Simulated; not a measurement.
# MnCu3: a test of stability by relaxation, part 3 of 4

Aim: for MnCu3, relax the cell and disturb the structure and relax it again.

DFT r2SCAN, scalar-relativistic, plane waves, PAW. The steps go on from the part before.

**4. Zero of the scan**

The input, input.yaml:

```yaml
crystal:
  lattice:
    - [5.1890663273, 0.0, 0.0]
    - [-2.5945331636, 4.4938632613, 0.0]
    - [0.0, 0.0, 4.233068752]
  atoms:
    - { symbol: Mn, position: [0.3333333333, 0.6666666667, 0.75], spin: 4.33 }
    - { symbol: Mn, position: [0.6666666667, 0.3333333333, 0.25], spin: 4.33 }
    - { symbol: Cu, position: [0.6727860443, 0.8363930221, 0.25] }
    - { symbol: Cu, position: [0.1636069779, 0.3272139557, 0.25] }
    - { symbol: Cu, position: [0.3272139557, 0.1636069779, 0.75] }
    - { symbol: Cu, position: [0.8363930221, 0.1636069779, 0.75] }
    - { symbol: Cu, position: [0.8363930221, 0.6727860443, 0.75] }
    - { symbol: Cu, position: [0.1636069779, 0.8363930221, 0.25] }
basis:
  ecutwfc: 500
kpoints:
  mp_grid: { grid: [6, 6, 8] }
hamiltonian:
  xc: r2scan
scf:
  occupations: { method: gaussian, width: 0.15 }
output:
  forces: true
  stress: true
  eigenvalues: true
  populations: true
magnetization:
  spin_polarized: true
```

Command:

```
$ dft run input.yaml --threads 2 --pin off --max-ram 5120MiB --backend cpu --events-out ev --progress --plain --runs-dir out
```

The log of the run:

```text
Warning: RAYON_NUM_THREADS=2 ignored (pool sized by the plan → 2); use --threads N
Engine: dft, x86_64-unknown-linux-gnu
Pseudopotentials: kind: paw
Pseudopotential: Mn, paw, valence charge 15, recommended cutoff 500 eV (meta_gga), Mn.paw
Pseudopotential: Cu, paw, valence charge 19, recommended cutoff 500 eV (meta_gga), Cu.paw
Functional definition: r2SCAN
  parameter k0 = 0.174
  parameter k1 = 0.065
  parameter a1 = 4.9479
  exchange = r2scan_x(k0 = k0, k1 = k1, a1 = a1)
  correlation = r2scan_c
Crystal: 8 atoms, lattice volume = 98.711 Å³
Basis set: ecut = 500 eV, 2487 PW (Γ), exchange–correlation on 160×160×128 points (64 copies of the dense FFT grid, shifted against one another)
Bands: 92, of which v1, the nominal top of the filled ones, is band 72 counted from 1 (71 counted from 0)
Symmetry: 24 space group operations
Space group: P63/mmc (ITA 194), of the structure as read, at distance tolerance 4.6e-5 Å
Magnetic group: BNS 194.263 (UNI 1493), of the structure as read, at distance tolerance 4.6e-5 Å
k-points: 35 of 288
Non-local potential: Mn, projectors of the file, l = 0: 3, l = 1: 2, l = 2: 3, l = 3: 1
Non-local potential: Cu, projectors of the file, l = 0: 3, l = 1: 2, l = 2: 3, l = 3: 1
PAW form: soft (Blöchl's): semilocal exchange-correlation on the pseudo side does not see the compensation charge
PAW frozen core: Mn, regenerated for the run's functional (the file was generated under x = pbe(κ = 0.804, μ = 0.2195149727645171), c = pbe(β = 0.06672455060314922))
PAW frozen core: Cu, regenerated for the run's functional (the file was generated under x = pbe(κ = 0.804, μ = 0.2195149727645171), c = pbe(β = 0.06672455060314922))
PAW one-centre angular grid: Mn, 590 points (default); XC on 160 Gauss nodes
PAW one-centre angular grid: Cu, 590 points (default); XC on 160 Gauss nodes
Initial density: superposition of atomic densities (chi_scale 0.1, normalization cell)
Starting moments: Σ|m| = 8.66 μB on 2 of 8 sites
Initial wavefunctions: pseudopotential atomic-orbital guess
Functional: x = r2scan, c = r2scan; τ floored in thin density (d = 2e-4 eV/Å³)
SCF iter   1: F=—  HF=-47599.302865 eV  |F-HF|=—  |Δ(HF+E_count)|=         —  Δρ=1.42e-1 (↑9.56e-2 ↓1.42e-1)  dr2=3.87e1  dr2_τ=3.74e-2  dr2_m=4.99e-1  M=8.808 μB ∫|m|=9.253 μB  β_m=1.00  ethr=3.10e-3  ⟨swp⟩=4.2  Hψ=18949  notcnv=0  defer=57
Mixer restart at iter 1: flushing history
preconditioner: auto → Kerker (q_TF=auto, 2.906 Å⁻¹)  [metal: Δε(μ)=0.011 eV  Ē_g=9.172 eV  σ=0.150 eV  W_gap=0.04  n_scr=44 (ndim 8)  ℏωp=33.4 eV  f_vac=0.000  D(μ)=4.68/eV (n_scr^D=44)]
spin=Collinear: Kerker preconditioning applied to the charge; magnetization (m = ρ↑ − ρ↓) channel mixes plain (no charge-response kernel on spin).
SCF iter   2: F=—  HF=-47595.393026 eV  |F-HF|=—  |Δ(HF+E_count)|=    3.91e0  Δρ=1.95e-2 (↑1.95e-2 ↓1.46e-2)  dr2=1.10e0  dr2_τ=6.84e-2  dr2_m=3.34e-2  M=8.557 μB ∫|m|=9.255 μB  β_m=1.00  ethr=3.10e-3  ⟨swp⟩=2.9  Hψ=13239  notcnv=0  defer=717  κ⁻¹=1.0e0(r=1)
SCF iter   3: F=—  HF=-47595.764385 eV  |F-HF|=—  |Δ(HF+E_count)|=   3.71e-1  Δρ=3.05e-2 (↑2.33e-2 ↓3.05e-2)  dr2=2.82e0  dr2_τ=2.15e-3  dr2_m=1.41e-2  M=8.604 μB ∫|m|=9.387 μB  β_m=1.00  ethr=7.63e-4  ⟨swp⟩=2.0  Hψ=10472  notcnv=0  defer=729  κ⁻¹=3.0e-3(r=2)
SCF iter   4: F=—  HF=-47595.325350 eV  |F-HF|=—  |Δ(HF+E_count)|=   4.39e-1  Δρ=7.68e-3 (↑7.28e-3 ↓7.68e-3)  dr2=2.40e-1  dr2_τ=5.36e-4  dr2_m=5.95e-4  M=8.564 μB ∫|m|=9.452 μB  β_m=1.00  ethr=7.63e-4  ⟨swp⟩=2.0  Hψ=9474  notcnv=0  defer=729  κ⁻¹=6.8e-4(r=3)
SCF iter   5: F=—  HF=-47595.282216 eV  |F-HF|=—  |Δ(HF+E_count)|=         —  Δρ=9.53e-3 (↑8.26e-3 ↓9.53e-3)  dr2=1.29e-1  dr2_τ=3.26e-4  dr2_m=5.63e-4  M=8.575 μB ∫|m|=9.462 μB  β_m=1.00  ethr=1.66e-4  ⟨swp⟩=2.0  Hψ=10798  notcnv=0  defer=731
Mixer restart at iter 5: flushing history
SCF iter   6: F=—  HF=-47595.383823 eV  |F-HF|=—  |Δ(HF+E_count)|=   1.02e-1  Δρ=9.26e-3 (↑7.96e-3 ↓9.26e-3)  dr2=1.22e-1  dr2_τ=4.78e-4  dr2_m=5.01e-4  M=8.582 μB ∫|m|=9.445 μB  β_m=1.00  ethr=8.93e-5  ⟨swp⟩=1.0  Hψ=6440  notcnv=0  defer=731  κ⁻¹=1.0e0(r=1)
SCF iter   7: F=—  HF=-47595.435172 eV  |F-HF|=—  |Δ(HF+E_count)|=   5.13e-2  Δρ=8.14e-3 (↑7.12e-3 ↓8.14e-3)  dr2=1.01e-1  dr2_τ=4.64e-4  dr2_m=3.05e-4  M=8.588 μB ∫|m|=9.442 μB  β_m=1.00  ethr=8.48e-5  ⟨swp⟩=1.0  Hψ=6440  notcnv=0  defer=731  κ⁻¹=7.6e-2(r=2)
SCF iter   8: F=—  HF=-47595.529418 eV  |F-HF|=—  |Δ(HF+E_count)|=   9.42e-2  Δρ=2.65e-3 (↑2.13e-3 ↓2.65e-3)  dr2=1.66e-2  dr2_τ=3.20e-5  dr2_m=7.84e-5  M=8.609 μB ∫|m|=9.436 μB  β_m=1.00  ethr=7.05e-5  ⟨swp⟩=2.0  Hψ=9909  notcnv=0  defer=731  κ⁻¹=6.5e-4(r=3)
SCF iter   9: F=—  HF=-47595.527292 eV  |F-HF|=—  |Δ(HF+E_count)|=   2.13e-3  Δρ=1.47e-3 (↑1.20e-3 ↓1.47e-3)  dr2=5.89e-3  dr2_τ=2.17e-5  dr2_m=3.50e-5  M=8.611 μB ∫|m|=9.435 μB  β_m=1.00  ethr=1.15e-5  ⟨swp⟩=1.0  Hψ=6440  notcnv=0  defer=731  κ⁻¹=4.2e-4(r=4)
SCF iter  10: F=—  HF=-47595.525717 eV  |F-HF|=—  |Δ(HF+E_count)|=   1.57e-3  Δρ=3.18e-4 (↑2.37e-4 ↓3.18e-4)  dr2=1.37e-4  dr2_τ=2.76e-6  dr2_m=2.11e-6  M=8.612 μB ∫|m|=9.433 μB  β_m=1.00  ethr=4.09e-6  ⟨swp⟩=2.0  Hψ=9250  notcnv=0  defer=731  κ⁻¹=2.9e-4(r=5)
SCF iter  11: F=—  HF=-47595.525941 eV  |F-HF|=—  |Δ(HF+E_count)|=   2.24e-4  Δρ=4.35e-4 (↑3.42e-4 ↓4.35e-4)  dr2=3.92e-4  dr2_τ=9.62e-7  dr2_m=2.59e-6  M=8.612 μB ∫|m|=9.433 μB  β_m=1.00  ethr=9.52e-8  ⟨swp⟩=2.0  Hψ=10409  notcnv=0  defer=731  κ⁻¹=4.4e-5(r=6)
SCF iter  12: F=—  HF=-47595.525928 eV  |F-HF|=—  |Δ(HF+E_count)|=   1.31e-5  Δρ=7.38e-5 (↑6.51e-5 ↓7.38e-5)  dr2=1.95e-5  dr2_τ=7.10e-8  dr2_m=2.14e-7  M=8.612 μB ∫|m|=9.434 μB  β_m=1.00  ethr=9.52e-8  ⟨swp⟩=2.0  Hψ=10164  notcnv=0  defer=731  κ⁻¹=2.9e-5(r=7)
SCF iter  13: F=—  HF=-47595.525934 eV  |F-HF|=—  |Δ(HF+E_count)|=   6.47e-6  Δρ=5.47e-5 (↑5.47e-5 ↓4.95e-5)  dr2=5.08e-6  dr2_τ=3.22e-8  dr2_m=5.29e-8  M=8.612 μB ∫|m|=9.434 μB  β_m=1.00  ethr=1.35e-8  ⟨swp⟩=2.0  Hψ=11108  notcnv=0  defer=731  κ⁻¹=3.9e-6(r=8)
SCF iter  14: F=—  HF=-47595.525937 eV  |F-HF|=—  |Δ(HF+E_count)|=   2.85e-6  Δρ=3.61e-5 (↑3.61e-5 ↓2.82e-5)  dr2=2.59e-6  dr2_τ=2.31e-8  dr2_m=6.02e-8  M=8.612 μB ∫|m|=9.434 μB  β_m=1.00  ethr=3.53e-9  ⟨swp⟩=2.0  Hψ=9488  notcnv=0  defer=731  κ⁻¹=1.3e-6(r=8)
SCF iter  15: F=—  HF=-47595.525939 eV  |F-HF|=—  |Δ(HF+E_count)|=   1.59e-6  Δρ=1.02e-5 (↑1.02e-5 ↓9.02e-6)  dr2=2.43e-7  dr2_τ=3.56e-9  dr2_m=5.67e-9  M=8.612 μB ∫|m|=9.434 μB  β_m=1.00  ethr=1.80e-9  ⟨swp⟩=2.0  Hψ=11284  notcnv=0  defer=731  κ⁻¹=1.7e-7(r=8)
SCF iter  16: F=—  HF=-47595.525939 eV  |F-HF|=—  |Δ(HF+E_count)|=   1.01e-7  Δρ=1.64e-5 (↑1.28e-5 ↓1.64e-5)  dr2=4.21e-7  dr2_τ=1.59e-9  dr2_m=3.77e-9  M=8.612 μB ∫|m|=9.434 μB  β_m=1.00  ethr=1.69e-10  ⟨swp⟩=2.0  Hψ=11198  notcnv=0  defer=731  κ⁻¹=1.0e-6(r=8)
SCF iter  17: F=—  HF=-47595.525939 eV  |F-HF|=—  |Δ(HF+E_count)|=   2.03e-7  Δρ=8.52e-6 (↑6.90e-6 ↓8.52e-6)  dr2=1.20e-7  dr2_τ=2.69e-10  dr2_m=1.05e-9  M=8.612 μB ∫|m|=9.434 μB  β_m=1.00  ethr=1.69e-10  ⟨swp⟩=2.0  Hψ=11072  notcnv=0  defer=731  κ⁻¹=2.5e-7(r=8)
SCF iter  18: F=-47595.525939 eV  HF=-47595.525939 eV  |F-HF|=7.76e-9  |Δ(HF+E_count)|=   3.60e-8  Δρ=4.04e-6 (↑3.69e-6 ↓4.04e-6)  dr2=3.43e-8  dr2_τ=5.09e-11  dr2_m=1.76e-10  M=8.612 μB ∫|m|=9.434 μB  ethr=6.94e-11  ⟨swp⟩=8.1  Hψ=29199  notcnv=0
SCF 1 converged in 18 iterations: F = -47595.525939 eV  dr2 = 3.43e-8
this state was not tested for a lower state beside it, because the mixer in use, unlike msr1, does not test its closes by its own steps (another_mixer; see scf.mixing.algorithm and scf.lower_state_search)
SCF converged after 18 iterations
Magnetization: 8.6123 μB (76.3061 up, 67.6939 down)
Absolute magnetization: 9.4493 μB (∫|ρ↑−ρ↓|, with the PAW one-centre terms)
Spin contamination: 0.5303 ħ² per cell (⟨S²⟩ above its minimum at these occupations)
Per-site moments (μB) at R_I (Å): [(3.9576955802622367, 1.0703050441529236), (3.957695580262237, 1.0703050441529236), (0.09370791374720348, 1.0505972314445484), (0.09370791374720627, 1.0505972314445486), (0.09370791374720451, 1.0505972314445486), (0.09370791374720505, 1.0505972314445486), (0.09370791374720619, 1.0505972314445486), (0.09370791374720508, 1.0505972314445484)]
Free energy (F): -47595.525939 eV
Harris-Foulkes:  -47595.525939 eV  (|F-HF|=7.76e-9)
Internal energy: -47595.495880 eV  (E = F + TS)
E sigma→0 (E₀):  -47595.510910 eV
Entropy (-TS):   -0.030059 eV (-3.757 meV/atom)
Fermi energy:    16.530755 eV
--- Per-component energies (eV) ---
  E_band       = -2833.694273
  E_kinetic    = 2398.140831
  E_local      = -28552.825714  (includes V_loc(G=0)·N_el)
  E_nonlocal   = 2859.444535
  E_hartree    = 12511.416072
  E_xc         = -720.718363
  E_vxc        = -1069.852588  (∫ρ·V_xc dr)
  E_paw        = -12686.881954  (= ΣΔE_a)
  E_vpaw       = -3568.016999  (= ΣTr[D̂ρ^β])
  E_aug_tail   = 0.000818  (compensation charges beyond the density's cutoff)
  E_vtau       = 76.623135  (kinetic-family band-sum trace: ∫τ·v_τ [+ j·A + Jᵃ·Aᵃ] dr)
  E_ewald      = -23401.699371
  E_core_change = -2.372734  (= ΣΔE_core)
  E_smearing   = -0.030059  (= −TS)
  E_closure    = -0.000000  (closes the sum)
  Σ components = -47595.525939   (vs F -47595.525939, Δ=0.00e0)
--- Forces (eV/Å), atoms counted from 1 ---
  atom   1  Mn    -0.00000000     0.00000000     0.00000000
  atom   2  Mn     0.00000000    -0.00000000    -0.00000000
  atom   3  Cu     0.00495691     0.00286187    -0.00000000
  atom   4  Cu    -0.00000000    -0.00572375     0.00000000
  atom   5  Cu    -0.00495691    -0.00286187     0.00000000
  atom   6  Cu     0.00495691    -0.00286187     0.00000000
  atom   7  Cu     0.00000000     0.00572375    -0.00000000
  atom   8  Cu    -0.00495691     0.00286187    -0.00000000
  max |Σ_I F_I| component: 5.12e-17 eV/Å
--- Stress (GPa, compression-positive) ---
        0.447386      -0.000000       0.000000
       -0.000000       0.447386       0.000000
        0.000000       0.000000      -0.284960
  P = ⅓ Tr σ = 0.2033 GPa (2.033 kbar)
--- Band table (eV; the first three rows and the last of 70) ---
  k-point 0 ↑: bands = ["-100.3223", "-100.3145", "-100.3145", "-100.3141", "-100.3105", "-100.3105", "-68.6496", "-68.6490", "-56.1736", "-56.1736", "-56.1652", "-56.1652", "-56.1557", "-56.1537", "-56.1500", "-56.1361", "-56.1322", "-56.1322", "-56.1311", "-56.0993", "-56.0993", "-56.0886", "-56.0845", "-56.0845", "-56.0816", "-56.0816", "-36.1508", "-36.1508", "-36.1471", "-36.1471", "-36.0691", "-36.0653", "6.8267", "10.8208", "11.0082", "11.0082", "11.2410", "11.2410", "11.4647", "11.4791", "11.4791", "11.4892", "11.8269", "12.8928", "12.8928", "12.9928", "13.0104", "13.0539", "13.0539", "13.0869", "13.0984", "13.0984", "13.1238", "13.1238", "13.2232", "13.2793", "13.2793", "13.3474", "13.3474", "13.3609", "13.5921", "13.5921", "14.3565", "14.4092", "14.4167", "14.4167", "14.4476", "14.5537", "14.5537", "14.6325", "14.6325", "14.6642", "14.6642", "15.2898", "16.2478", "16.2478", "16.4977", "17.8652", "17.8652", "18.3781", "20.3973", "24.0864", "24.0864", "24.5011", "24.5011", "24.6668", "25.1167", "27.1099", "27.2306", "27.2306", "27.2398", "27.2398"]
  k-point 1 ↑: bands = ["-100.3220", "-100.3144", "-100.3144", "-100.3144", "-100.3106", "-100.3106", "-68.6496", "-68.6491", "-56.1747", "-56.1747", "-56.1665", "-56.1665", "-56.1546", "-56.1528", "-56.1499", "-56.1352", "-56.1320", "-56.1296", "-56.1296", "-56.0996", "-56.0996", "-56.0908", "-56.0844", "-56.0844", "-56.0817", "-56.0817", "-36.1507", "-36.1507", "-36.1472", "-36.1472", "-36.0690", "-36.0656", "6.9725", "10.7592", "10.9056", "10.9056", "11.2493", "11.2493", "11.3841", "11.5003", "11.6682", "11.6682", "12.0194", "12.4933", "12.4933", "12.6039", "12.9929", "13.0301", "13.0301", "13.0373", "13.0373", "13.0385", "13.2482", "13.2482", "13.3521", "13.3521", "13.3675", "13.6584", "13.6584", "13.7230", "13.7230", "13.7833", "14.3251", "14.3802", "14.4102", "14.4102", "14.4446", "14.5093", "14.5093", "14.6065", "14.6065", "14.6548", "14.6625", "14.6625", "16.1942", "16.1942", "16.4223", "17.8207", "17.8207", "18.2986", "21.3576", "23.3506", "23.3506", "23.7040", "23.7040", "24.0072", "24.1302", "28.2528", "28.2528", "28.3002", "28.3002", "28.4056"]
  k-point 2 ↑: bands = ["-100.3211", "-100.3153", "-100.3139", "-100.3139", "-100.3111", "-100.3111", "-68.6495", "-68.6491", "-56.1766", "-56.1766", "-56.1696", "-56.1696", "-56.1520", "-56.1504", "-56.1497", "-56.1344", "-56.1320", "-56.1232", "-56.1232", "-56.1009", "-56.1009", "-56.0967", "-56.0842", "-56.0842", "-56.0820", "-56.0820", "-36.1502", "-36.1502", "-36.1476", "-36.1476", "-36.0689", "-36.0662", "7.4021", "10.4963", "10.8039", "10.8039", "11.2301", "11.2301", "11.2852", "11.5757", "11.9644", "11.9644", "12.1226", "12.1226", "12.2071", "12.2858", "12.9160", "12.9946", "12.9946", "13.1714", "13.1739", "13.1739", "13.1859", "13.1859", "13.4307", "13.4307", "13.4687", "13.6045", "13.8099", "13.8099", "14.1575", "14.2647", "14.2647", "14.3211", "14.3211", "14.3811", "14.4082", "14.4173", "14.4173", "14.4361", "14.6028", "14.6028", "14.6646", "14.6646", "16.0995", "16.0995", "16.2475", "17.6627", "17.6627", "18.0300", "22.2727", "22.2727", "22.5200", "22.5200", "22.7816", "22.9482", "23.6119", "29.8028", "30.0412", "30.0412", "30.3299", "30.3299"]
  k-point 34 ↓: bands = ["-100.0961", "-100.0961", "-100.0947", "-100.0947", "-100.0925", "-100.0925", "-63.0604", "-63.0604", "-55.9481", "-55.9481", "-55.9435", "-55.9435", "-55.9297", "-55.9297", "-55.9194", "-55.9194", "-55.9000", "-55.9000", "-55.8986", "-55.8986", "-55.8983", "-55.8983", "-55.8950", "-55.8950", "-55.8776", "-55.8776", "-30.5612", "-30.5612", "-30.5604", "-30.5604", "-30.5419", "-30.5419", "10.8950", "10.8950", "10.8971", "10.8971", "11.4696", "11.4696", "12.5129", "12.5129", "12.5180", "12.5180", "12.7195", "12.7195", "12.8205", "12.8205", "13.0080", "13.0080", "13.0759", "13.0759", "13.2447", "13.2447", "13.4069", "13.4069", "13.6337", "13.6337", "13.8372", "13.8372", "14.0601", "14.0601", "14.2961", "14.2961", "14.3231", "14.3231", "14.5093", "14.5093", "14.9810", "14.9810", "17.3725", "17.3725", "17.5511", "17.5511", "18.4161", "18.4161", "18.7391", "18.7391", "18.9118", "18.9118", "21.5786", "21.5786", "23.0731", "23.0731", "24.2789", "24.2789", "29.0812", "29.0812", "29.3578", "29.3578", "29.7415", "29.7415", "30.5302", "30.5302"]
--- Löwdin populations: 8 sites ---
  site symbol       q [e]    m [muB]
     0     Mn     14.5417     4.2383
     1     Mn     14.5417     4.2383
     2     Cu     18.8824     0.0558
     3     Cu     18.8824     0.0558
     4     Cu     18.8824     0.0558
     5     Cu     18.8824     0.0558
     6     Cu     18.8824     0.0558
     7     Cu     18.8824     0.0558
  spilling = 0.011265 (of n_electrons = 144.000000)
```

Wall time 29 s (2 threads of AMD EPYC 9R45 (Zen 5), shared host); peak memory 1.1 GiB.

Site by site:

```csv
atom,moment in the atom's sphere (μB),Löwdin electrons
Mn1,3.96,14.54
Mn2,3.96,14.54
Cu3,0.09,18.88
Cu4,0.09,18.88
Cu5,0.09,18.88
Cu6,0.09,18.88
Cu7,0.09,18.88
Cu8,0.09,18.88
```

The Löwdin counts miss 1.62 of the 144 electrons, which the atomic orbitals do not span, so they are no charges.

Reference values: F = -47595.5259 eV; pressure 0.20 GPa; largest force 0.006 eV/Å; gap on the mesh none (metal).

**5. The disturbance**

All atoms moved at random, sigma 0.25 Å a component, cell strained at random, sigma 0.01. Displacements in the unstrained cell, with the mean shift removed:

```csv
atom,ux (Å),uy (Å),uz (Å)
Mn1,-0.008,-0.334,-0.096
Mn2,0.235,0.097,-0.236
Cu3,-0.391,0.011,0.070
Cu4,-0.031,-0.228,0.134
Cu5,-0.053,0.259,-0.182
Cu6,0.208,0.024,0.188
Cu7,-0.222,-0.069,-0.103
Cu8,0.262,0.240,0.225
```

Strain (xx, yy, zz, yz, xz, xy; engineering shear): (0.0063, 0.0062, 0.0097, 0.0117, 0.0249, -0.0087).

(Continued in part 4 of 4.)
